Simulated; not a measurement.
# GaAsH (quartet): PBE, r2SCAN, PBE0, B3LYP, wB97M-V, B2PLYP over vertical spin and charge gaps, cc-pVTZ

How well do these functionals follow the top wave-function level for GaAsH (quartet) over vertical spin and charge gaps?

The runs use an electronic-structure code, Gaussian basis; cc-pVTZ, all electrons in the functionals, frozen cores in the correlation of double hybrids and RPA.

To be run: PBE, r2SCAN, PBE0, B3LYP, wB97M-V, B2PLYP, at charge 0, quartet; charge 0, doublet; charge 0, sextet; charge 1, triplet; charge 1, quintet.

15 further runs of the same task are left out: 10 for a known fault of the program, 5 set aside as unsound or not needed. Runs told in other sessions of the task aren't counted.

## (1) The system

The geometry is a PBE0/def2-TZVP stationary point (not a proven minimum). No spin-orbit coupling is included. The filled d shell of Ga, As may be among the frozen orbitals whatever the setting's name suggests.

3 atoms, charge 0, spin multiplicity 4.

Atoms are counted from 1 here; the program's logs count them from 0.

Bond lengths: Ga1–As2 2.510 Å, Ga1–H3 1.618 Å. Angles: As2–Ga1–H3 115.1°.

Coordinates:

```xyz
3

Ga    0.00000   -0.50546    0.59430
As    0.00000   -0.43552   -1.91469
H     0.00000    0.94098    1.32039
```

No dispersion term is added; wB97M-V holds VV10 nonlocal correlation. B3LYP takes the VWN-RPA correlation.

The geometry shown and the zero of energy belong to the point charge 0, quartet. The yardstick, UCCSDT(Q), and other wave-function levels (R restricted, U unrestricted, valence and pair active spaces) come from earlier runs.

## (2) PBE, charge 0, quartet

in.yaml

```yaml
crystal:
  periodic: [false, false, false]
  atoms:
    - {symbol: Ga, position_ang: [0.000000, -0.505457, 0.594301]}
    - {symbol: As, position_ang: [0.000000, -0.435519, -1.914688]}
    - {symbol: H, position_ang: [0.000000, 0.940976, 1.320387]}
basis:
  gaussian: {orbitals: cc-pVTZ}
magnetization: {spin_polarized: true, initial_magnetization: 3}
hamiltonian: {xc: {name: PBE}}
output: {orbitals: {seedname: orbitals}}
```

The run is started by

```bash
$ dft run in.yaml --threads 1 --pin off --events-out ev --progress --plain --max-ram 2560MiB --backend cpu
```

The log of the run, shortened:

```text
Functional definition: PBE
  name "PBE"
  cite "Perdew, Burke & Ernzerhof, Phys. Rev. Lett. 77, 3865 (1996) doi:10.1103/PhysRevLett.77.3865"
  parent pbe
[...]
794 factors; their error is unknown
[...]
mean field -113218.50877608 eV, -4160.7034552595 hartree, gradient 6.7e-5 eV, S^2 3.754562; 4 other end points of the search recorded, 0 dependent functions left out
reference -113218.50881268 eV, -4160.7034566045 hartree; 34, 31 occupied and 66, 69 virtual orbitals, 794 factors
Total energy: -113218.50881268 eV, -4160.7034566045 hartree
```

It took 6 s on 1 thread of AMD EPYC 7R13, shared host.

From the report: ⟨S²⟩ of the determinant 3.755 (pure quartet: 3.75).

## (3) PBE, charge 0, doublet

Edit in.yaml of step 2 so:

```diff
@@ -8,3 +8,3 @@
   gaussian: {orbitals: cc-pVTZ}
-magnetization: {spin_polarized: true, initial_magnetization: 3}
+magnetization: {spin_polarized: true, initial_magnetization: 1}
 hamiltonian: {xc: {name: PBE}}
```

The command is unchanged.

The log of the run, shortened:

```text
Functional definition: PBE
  name "PBE"
  cite "Perdew, Burke & Ernzerhof, Phys. Rev. Lett. 77, 3865 (1996) doi:10.1103/PhysRevLett.77.3865"
  parent pbe
[...]
794 factors; their error is unknown
[...]
mean field -113218.77581628 eV, -4160.7132688058 hartree, gradient 4.0e-6 eV, S^2 1.204206; 12 other end points of the search recorded, 0 dependent functions left out
reference -113218.77585003 eV, -4160.7132700460 hartree; 33, 32 occupied and 67, 68 virtual orbitals, 794 factors
Total energy: -113218.77585003 eV, -4160.7132700460 hartree
```

Wall time 25 s (1 thread of AMD EPYC 7R13, shared host).

From the report: ⟨S²⟩ of the determinant 1.204 (pure doublet: 0.75).

From charge 0, quartet: -25.8 kJ/mol.

## (4) PBE, charge 0, sextet

Edit in.yaml of step 3 so:

```diff
@@ -8,3 +8,3 @@
   gaussian: {orbitals: cc-pVTZ}
-magnetization: {spin_polarized: true, initial_magnetization: 1}
+magnetization: {spin_polarized: true, initial_magnetization: 5}
 hamiltonian: {xc: {name: PBE}}
```

Launched as before.

The log of the run, shortened:

```text
Functional definition: PBE
  name "PBE"
  cite "Perdew, Burke & Ernzerhof, Phys. Rev. Lett. 77, 3865 (1996) doi:10.1103/PhysRevLett.77.3865"
  parent pbe
[...]
794 factors; their error is unknown
[...]
mean field -113215.12259973 eV, -4160.5790155737 hartree, gradient 2.4e-5 eV, S^2 8.753919; 0 other end points of the search recorded, 0 dependent functions left out
reference -113215.12263867 eV, -4160.5790170046 hartree; 35, 30 occupied and 65, 70 virtual orbitals, 794 factors
Total energy: -113215.12263867 eV, -4160.5790170046 hartree
```

Run time: 2.2 s. Hardware: 1 thread of AMD EPYC 7R13, shared host.

From the report: ⟨S²⟩ of the determinant 8.754 (pure sextet: 8.75).

From charge 0, quartet: +326.7 kJ/mol.

## (5) PBE, charge 1, triplet

Edit in.yaml of step 4 so:

```diff
@@ -8,3 +8,4 @@
   gaussian: {orbitals: cc-pVTZ}
-magnetization: {spin_polarized: true, initial_magnetization: 5}
+total_charge: 1
+magnetization: {spin_polarized: true, initial_magnetization: 2}
 hamiltonian: {xc: {name: PBE}}
```

The command is unchanged.

The log of the run, shortened:

```text
Functional definition: PBE
  name "PBE"
  cite "Perdew, Burke & Ernzerhof, Phys. Rev. Lett. 77, 3865 (1996) doi:10.1103/PhysRevLett.77.3865"
  parent pbe
[...]
794 factors; their error is unknown
[...]
mean field -113211.19707367 eV, -4160.4347551518 hartree, gradient 1.5e-5 eV, S^2 2.024312; 6 other end points of the search recorded, 0 dependent functions left out
reference -113211.19711250 eV, -4160.4347565787 hartree; 33, 31 occupied and 67, 69 virtual orbitals, 794 factors
Total energy: -113211.19711250 eV, -4160.4347565787 hartree
```

It took 10 s on 1 thread of AMD EPYC 7R13, shared host.

From the report: ⟨S²⟩ of the determinant 2.024 (pure triplet: 2.00).

From charge 0, quartet: +705.5 kJ/mol.

## (6) PBE, charge 1, quintet

Edit in.yaml of step 5 so:

```diff
@@ -9,3 +9,3 @@
 total_charge: 1
-magnetization: {spin_polarized: true, initial_magnetization: 2}
+magnetization: {spin_polarized: true, initial_magnetization: 4}
 hamiltonian: {xc: {name: PBE}}
```

The command is unchanged.

The log of the run, shortened:

```text
Functional definition: PBE
  name "PBE"
  cite "Perdew, Burke & Ernzerhof, Phys. Rev. Lett. 77, 3865 (1996) doi:10.1103/PhysRevLett.77.3865"
  parent pbe
[...]
794 factors; their error is unknown
[...]
mean field -113209.50506413 eV, -4160.3725749483 hartree, gradient 1.3e-5 eV, S^2 6.005936; 0 other end points of the search recorded, 0 dependent functions left out
reference -113209.50510471 eV, -4160.3725764396 hartree; 34, 30 occupied and 66, 70 virtual orbitals, 794 factors
Total energy: -113209.50510471 eV, -4160.3725764396 hartree
```

Run time: 2.2 s. Hardware: 1 thread of AMD EPYC 7R13, shared host.

From the report: ⟨S²⟩ of the determinant 6.006 (pure quintet: 6.00).

From charge 0, quartet: +868.7 kJ/mol.

## (7) r2SCAN, charge 0, quartet

Edit in.yaml of step 6 so:

```diff
@@ -8,5 +8,3 @@
   gaussian: {orbitals: cc-pVTZ}
-total_charge: 1
-magnetization: {spin_polarized: true, initial_magnetization: 4}
-hamiltonian: {xc: {name: PBE}}
-output: {orbitals: {seedname: orbitals}}
+magnetization: {spin_polarized: true, initial_magnetization: 3}
+hamiltonian: {xc: {name: r2SCAN}}
```

Launched as before.

The log of the run, shortened:

```text
Functional definition: r2SCAN
  name "r2SCAN"
  cite "Furness, Kaplan, Ning, Perdew & Sun, J. Phys. Chem. Lett. 11, 8208 (2020) doi:10.1021/acs.jpclett.0c02405"
  cite "Furness, Kaplan, Ning, Perdew & Sun, J. Phys. Chem. Lett. 11, 9248 (2020) doi:10.1021/acs.jpclett.0c03077"
  parent r2scan
[...]
794 factors; their error is unknown
[...]
mean field -113235.10694864 eV, -4161.3134268503 hartree, gradient 3.0e-5 eV, S^2 3.761227; 0 other end points of the search recorded, 0 dependent functions left out
reference -113235.10696285 eV, -4161.3134273725 hartree; 34, 31 occupied and 66, 69 virtual orbitals, 794 factors
Total energy: -113235.10696285 eV, -4161.3134273725 hartree
```

Run time: 6 s. Hardware: 1 thread of AMD EPYC 7R13, shared host.

From the report: ⟨S²⟩ of the determinant 3.761 (pure quartet: 3.75).

## (8) r2SCAN, charge 0, doublet

Edit in.yaml of step 7 so:

```diff
@@ -8,3 +8,4 @@
   gaussian: {orbitals: cc-pVTZ}
-magnetization: {spin_polarized: true, initial_magnetization: 3}
+magnetization: {spin_polarized: true, initial_magnetization: 1}
 hamiltonian: {xc: {name: r2SCAN}}
+output: {forces: true}
```

Same command.

The log of the run:

```text
Functional definition: r2SCAN
  name "r2SCAN"
  cite "Furness, Kaplan, Ning, Perdew & Sun, J. Phys. Chem. Lett. 11, 8208 (2020) doi:10.1021/acs.jpclett.0c02405"
  cite "Furness, Kaplan, Ning, Perdew & Sun, J. Phys. Chem. Lett. 11, 9248 (2020) doi:10.1021/acs.jpclett.0c03077"
  parent r2scan
  parameter k0 = 0.174
  parameter k1 = 0.065
  parameter a1 = 4.9479
  exchange = r2scan_x(k0 = k0, k1 = k1, a1 = a1)
  correlation = r2scan_c
794 factors; their error is unknown
mean field evaluation 1: about -113232.7973 eV, gradient 1.9e1 eV
mean field evaluation 2: about -113210.9334 eV, gradient 4.9e1 eV
mean field evaluation 4: about -113234.5203 eV, gradient 6.8e0 eV
mean field evaluation 8: about -113234.9606 eV, gradient 1.1e-1 eV
mean field evaluation 16: about -113234.9448 eV, gradient 3.3e-3 eV
mean field evaluation 32: about -113235.1369 eV, gradient 1.0e-1 eV
mean field evaluation 64: about -113231.5050 eV, gradient 2.4e1 eV
mean field evaluation 96: about -113234.4760 eV, gradient 5.7e0 eV
mean field evaluation 128: about -113234.7527 eV, gradient 2.7e-2 eV
mean field evaluation 160: about -113234.4760 eV, gradient 5.7e0 eV
mean field -113235.28852995 eV, -4161.3200998406 hartree, gradient 7.0e-6 eV, S^2 1.427535; 12 other end points of the search recorded, 0 dependent functions left out
the calculation of the forces begins
reference -113235.28854405 eV, -4161.3201003585 hartree; 33, 32 occupied and 67, 68 virtual orbitals, 794 factors
Total energy: -113235.28854405 eV, -4161.3201003585 hartree
Atom 0 at     0.000000    -0.505457     0.594301 Å, force     0.000000     0.708489    -1.184887 eV/Å
Atom 1 at     0.000000    -0.435519    -1.914688 Å, force    -0.000000    -0.228732     1.081238 eV/Å
Atom 2 at     0.000000     0.940976     1.320387 Å, force     0.000000    -0.479757     0.103649 eV/Å
Dipole moment:    -0.000000    -0.034960     0.230684 e Å
```

Run time: 76 s. Hardware: 1 thread of AMD EPYC 7R13, shared host; peak memory 0.28 GiB.

From the report: ⟨S²⟩ of the determinant 1.428 (pure doublet: 0.75). The determinant of r2SCAN (⟨S²⟩ 1.43) is far from a pure spin state, so its energy mixes those of several spin states; that is harmless only where they are near-degenerate.

From charge 0, quartet: -17.5 kJ/mol.

## (9) r2SCAN, charge 0, sextet

Edit in.yaml of step 8 so:

```diff
@@ -8,3 +8,3 @@
   gaussian: {orbitals: cc-pVTZ}
-magnetization: {spin_polarized: true, initial_magnetization: 1}
+magnetization: {spin_polarized: true, initial_magnetization: 5}
 hamiltonian: {xc: {name: r2SCAN}}
```

Same command.

The log of the run:

```text
Functional definition: r2SCAN
  name "r2SCAN"
  cite "Furness, Kaplan, Ning, Perdew & Sun, J. Phys. Chem. Lett. 11, 8208 (2020) doi:10.1021/acs.jpclett.0c02405"
  cite "Furness, Kaplan, Ning, Perdew & Sun, J. Phys. Chem. Lett. 11, 9248 (2020) doi:10.1021/acs.jpclett.0c03077"
  parent r2scan
  parameter k0 = 0.174
  parameter k1 = 0.065
  parameter a1 = 4.9479
  exchange = r2scan_x(k0 = k0, k1 = k1, a1 = a1)
  correlation = r2scan_c
794 factors; their error is unknown
mean field evaluation 1: about -113231.0127 eV, gradient 1.3e1 eV
mean field evaluation 2: about -113230.1795 eV, gradient 1.6e1 eV
mean field evaluation 4: about -113231.8029 eV, gradient 9.5e-1 eV
mean field evaluation 8: about -113231.8055 eV, gradient 2.5e-2 eV
mean field evaluation 16: about -113231.7924 eV, gradient 2.4e-5 eV
mean field -113231.79241430 eV, -4161.1916199602 hartree, gradient 2.4e-5 eV, S^2 8.758859; 0 other end points of the search recorded, 0 dependent functions left out
the calculation of the forces begins
reference -113231.79242859 eV, -4161.1916204853 hartree; 35, 30 occupied and 65, 70 virtual orbitals, 794 factors
Total energy: -113231.79242859 eV, -4161.1916204853 hartree
Atom 0 at     0.000000    -0.505457     0.594301 Å, force     0.000000    -0.677032     1.961071 eV/Å
Atom 1 at     0.000000    -0.435519    -1.914688 Å, force    -0.000000     0.356095    -1.580933 eV/Å
Atom 2 at     0.000000     0.940976     1.320387 Å, force     0.000000     0.320936    -0.380138 eV/Å
Dipole moment:    -0.000000     0.041486    -0.500187 e Å
```

Run time: 6 s. Hardware: 1 thread of AMD EPYC 7R13, shared host.

From the report: ⟨S²⟩ of the determinant 8.759 (pure sextet: 8.75).

From charge 0, quartet: +319.8 kJ/mol.

## (10) r2SCAN, charge 1, triplet

Edit in.yaml of step 9 so:

```diff
@@ -8,4 +8,4 @@
   gaussian: {orbitals: cc-pVTZ}
-magnetization: {spin_polarized: true, initial_magnetization: 5}
+total_charge: 1
+magnetization: {spin_polarized: true, initial_magnetization: 2}
 hamiltonian: {xc: {name: r2SCAN}}
-output: {forces: true}
```

Launched as before.

The log of the run, shortened:

```text
Functional definition: r2SCAN
  name "r2SCAN"
  cite "Furness, Kaplan, Ning, Perdew & Sun, J. Phys. Chem. Lett. 11, 8208 (2020) doi:10.1021/acs.jpclett.0c02405"
  cite "Furness, Kaplan, Ning, Perdew & Sun, J. Phys. Chem. Lett. 11, 9248 (2020) doi:10.1021/acs.jpclett.0c03077"
  parent r2scan
[...]
794 factors; their error is unknown
[...]
mean field -113227.56720594 eV, -4161.0363464167 hartree, gradient 5.0e-5 eV, S^2 2.042336; 2 other end points of the search recorded, 0 dependent functions left out
reference -113227.56722214 eV, -4161.0363470122 hartree; 33, 31 occupied and 67, 69 virtual orbitals, 794 factors
Total energy: -113227.56722214 eV, -4161.0363470122 hartree
```

Run time: 8.5 s. Hardware: 1 thread of AMD EPYC 7R13, shared host.

From the report: ⟨S²⟩ of the determinant 2.042 (pure triplet: 2.00).

From charge 0, quartet: +727.5 kJ/mol.

## (11) r2SCAN, charge 1, quintet

Edit in.yaml of step 10 so:

```diff
@@ -9,3 +9,3 @@
 total_charge: 1
-magnetization: {spin_polarized: true, initial_magnetization: 2}
+magnetization: {spin_polarized: true, initial_magnetization: 4}
 hamiltonian: {xc: {name: r2SCAN}}
```

The command is unchanged.

The log of the run, shortened:

```text
Functional definition: r2SCAN
  name "r2SCAN"
  cite "Furness, Kaplan, Ning, Perdew & Sun, J. Phys. Chem. Lett. 11, 8208 (2020) doi:10.1021/acs.jpclett.0c02405"
  cite "Furness, Kaplan, Ning, Perdew & Sun, J. Phys. Chem. Lett. 11, 9248 (2020) doi:10.1021/acs.jpclett.0c03077"
  parent r2scan
[...]
794 factors; their error is unknown
[...]
mean field -113226.05349473 eV, -4160.9807185558 hartree, gradient 2.6e-5 eV, S^2 6.014527; 0 other end points of the search recorded, 0 dependent functions left out
reference -113226.05351007 eV, -4160.9807191195 hartree; 34, 30 occupied and 66, 70 virtual orbitals, 794 factors
Total energy: -113226.05351007 eV, -4160.9807191195 hartree
```

It took 6 s on 1 thread of AMD EPYC 7R13, shared host.

From the report: ⟨S²⟩ of the determinant 6.015 (pure quintet: 6.00).

From charge 0, quartet: +873.5 kJ/mol.

## (12) PBE0, charge 0, quartet

Edit in.yaml of step 11 so:

```diff
@@ -8,4 +8,4 @@
   gaussian: {orbitals: cc-pVTZ}
-total_charge: 1
-magnetization: {spin_polarized: true, initial_magnetization: 4}
-hamiltonian: {xc: {name: r2SCAN}}
+magnetization: {spin_polarized: true, initial_magnetization: 3}
+hamiltonian: {xc: {name: PBE0}}
+output: {orbitals: {seedname: orbitals}}
```

The command is unchanged.

The log of the run, shortened:

```text
Functional definition: PBE0
  name "PBE0"
  cite "Adamo & Barone, J. Chem. Phys. 110, 6158 (1999) doi:10.1063/1.478522"
  cite "Perdew, Burke & Ernzerhof, Phys. Rev. Lett. 77, 3865 (1996) doi:10.1103/PhysRevLett.77.3865"
  parent pbe
[...]
652 factors; integrals over basis functions are off by at most 7.0e-4 eV
[...]
mean field -113221.41131139 eV, -4160.8101214648 hartree, gradient 4.1e-5 eV, S^2 3.758386; 2 other end points of the search recorded, 0 dependent functions left out
reference -113221.41133887 eV, -4160.8101224745 hartree; 34, 31 occupied and 66, 69 virtual orbitals, 652 factors
Total energy: -113221.41133887 eV, -4160.8101224745 hartree
```

It took 5.5 s on 1 thread of AMD EPYC 7R13, shared host; peak memory 0.26 GiB.

From the report: ⟨S²⟩ of the determinant 3.758 (pure quartet: 3.75).

## (13) PBE0, charge 0, doublet

Edit in.yaml of step 12 so:

```diff
@@ -8,4 +8,4 @@
   gaussian: {orbitals: cc-pVTZ}
-magnetization: {spin_polarized: true, initial_magnetization: 3}
+magnetization: {spin_polarized: true, initial_magnetization: 1}
 hamiltonian: {xc: {name: PBE0}}
-output: {orbitals: {seedname: orbitals}}
+output: {forces: true, orbitals: {seedname: orbitals}}
```

Same command.

The log of the run:

```text
Functional definition: PBE0
  name "PBE0"
  cite "Adamo & Barone, J. Chem. Phys. 110, 6158 (1999) doi:10.1063/1.478522"
  cite "Perdew, Burke & Ernzerhof, Phys. Rev. Lett. 77, 3865 (1996) doi:10.1103/PhysRevLett.77.3865"
  parent pbe
  parameter a = 0.25
  parameter kappa = 0.804
  parameter beta = 0.06672455060314922
  exchange = (1 - a)*pbe_x(kappa = kappa, mu = beta*pi^2/3) + a*exact_x
  correlation = pbe_c(beta = beta)
652 factors; integrals over basis functions are off by at most 7.0e-4 eV
mean field evaluation 1: about -113219.5898 eV, gradient 1.6e1 eV
mean field evaluation 2: about -113208.2643 eV, gradient 3.9e1 eV
mean field evaluation 4: about -113221.1586 eV, gradient 2.4e0 eV
mean field evaluation 8: about -113221.2184 eV, gradient 1.3e-1 eV
mean field evaluation 16: about -113221.2190 eV, gradient 1.1e-2 eV
mean field evaluation 32: about -113221.2355 eV, gradient 1.7e-1 eV
mean field evaluation 64: about -113221.5741 eV, gradient 6.2e-5 eV
mean field evaluation 96: about -113221.2310 eV, gradient 5.0e-1 eV
mean field evaluation 128: about -113219.5442 eV, gradient 6.1e0 eV
mean field -113221.57414236 eV, -4160.8161053925 hartree, gradient 1.3e-5 eV, S^2 1.434425; 12 other end points of the search recorded, 0 dependent functions left out
the calculation of the forces begins
reference -113221.57416821 eV, -4160.8161063424 hartree; 33, 32 occupied and 67, 68 virtual orbitals, 652 factors
Total energy: -113221.57416821 eV, -4160.8161063424 hartree
Atom 0 at     0.000000    -0.505457     0.594301 Å, force     0.000000     0.626459    -1.139776 eV/Å
Atom 1 at     0.000000    -0.435519    -1.914688 Å, force     0.000000    -0.223833     1.002079 eV/Å
Atom 2 at     0.000000     0.940976     1.320387 Å, force    -0.000000    -0.402626     0.137698 eV/Å
Dipole moment:    -0.000000    -0.034196     0.228869 e Å
```

Wall time 40 s (1 thread of AMD EPYC 7R13, shared host); peak memory 0.3 GiB.

From the report: ⟨S²⟩ of the determinant 1.434 (pure doublet: 0.75). The determinant of PBE0 (⟨S²⟩ 1.43) is far from a pure spin state, so its energy mixes those of several spin states; that is harmless only where they are near-degenerate.

From charge 0, quartet: -15.7 kJ/mol.

## (14) PBE0, charge 0, sextet

Edit in.yaml of step 13 so:

```diff
@@ -8,3 +8,3 @@
   gaussian: {orbitals: cc-pVTZ}
-magnetization: {spin_polarized: true, initial_magnetization: 1}
+magnetization: {spin_polarized: true, initial_magnetization: 5}
 hamiltonian: {xc: {name: PBE0}}
```

Same command.

The log of the run:

```text
Functional definition: PBE0
  name "PBE0"
  cite "Adamo & Barone, J. Chem. Phys. 110, 6158 (1999) doi:10.1063/1.478522"
  cite "Perdew, Burke & Ernzerhof, Phys. Rev. Lett. 77, 3865 (1996) doi:10.1103/PhysRevLett.77.3865"
  parent pbe
  parameter a = 0.25
  parameter kappa = 0.804
  parameter beta = 0.06672455060314922
  exchange = (1 - a)*pbe_x(kappa = kappa, mu = beta*pi^2/3) + a*exact_x
  correlation = pbe_c(beta = beta)
652 factors; integrals over basis functions are off by at most 7.0e-4 eV
mean field evaluation 1: about -113217.5198 eV, gradient 1.0e1 eV
mean field evaluation 2: about -113217.5633 eV, gradient 9.6e0 eV
mean field evaluation 4: about -113218.0492 eV, gradient 4.6e-1 eV
mean field evaluation 8: about -113218.0675 eV, gradient 2.0e-2 eV
mean field evaluation 16: about -113218.0675 eV, gradient 4.1e-5 eV
mean field -113218.06747944 eV, -4160.6872379070 hartree, gradient 1.2e-5 eV, S^2 8.756881; 0 other end points of the search recorded, 0 dependent functions left out
the calculation of the forces begins
reference -113218.06750845 eV, -4160.6872389730 hartree; 35, 30 occupied and 65, 70 virtual orbitals, 652 factors
Total energy: -113218.06750845 eV, -4160.6872389730 hartree
Atom 0 at     0.000000    -0.505457     0.594301 Å, force     0.000000    -0.717055     2.059802 eV/Å
Atom 1 at     0.000000    -0.435519    -1.914688 Å, force     0.000000     0.356905    -1.703889 eV/Å
Atom 2 at     0.000000     0.940976     1.320387 Å, force    -0.000000     0.360150    -0.355912 eV/Å
Dipole moment:    -0.000000     0.047568    -0.510936 e Å
```

It took 4.9 s on 1 thread of AMD EPYC 7R13, shared host; peak memory 0.26 GiB.

From the report: ⟨S²⟩ of the determinant 8.757 (pure sextet: 8.75).

From charge 0, quartet: +322.6 kJ/mol.

## (15) PBE0, charge 1, triplet

Edit in.yaml of step 14 so:

```diff
@@ -8,4 +8,5 @@
   gaussian: {orbitals: cc-pVTZ}
-magnetization: {spin_polarized: true, initial_magnetization: 5}
+total_charge: 1
+magnetization: {spin_polarized: true, initial_magnetization: 2}
 hamiltonian: {xc: {name: PBE0}}
-output: {forces: true, orbitals: {seedname: orbitals}}
+output: {orbitals: {seedname: orbitals}}
```

Same command.

The log of the run, shortened:

```text
Functional definition: PBE0
  name "PBE0"
  cite "Adamo & Barone, J. Chem. Phys. 110, 6158 (1999) doi:10.1063/1.478522"
  cite "Perdew, Burke & Ernzerhof, Phys. Rev. Lett. 77, 3865 (1996) doi:10.1103/PhysRevLett.77.3865"
  parent pbe
[...]
652 factors; integrals over basis functions are off by at most 7.0e-4 eV
[...]
mean field -113213.95652838 eV, -4160.5361632419 hartree, gradient 4.3e-5 eV, S^2 2.043462; 2 other end points of the search recorded, 0 dependent functions left out
reference -113213.95655754 eV, -4160.5361643137 hartree; 33, 31 occupied and 67, 69 virtual orbitals, 652 factors
Total energy: -113213.95655754 eV, -4160.5361643137 hartree
```

Wall time 6 s (1 thread of AMD EPYC 7R13, shared host); peak memory 0.25 GiB.

From the report: ⟨S²⟩ of the determinant 2.043 (pure triplet: 2.00).

From charge 0, quartet: +719.3 kJ/mol.

(Part 1 of 3 ends here.)
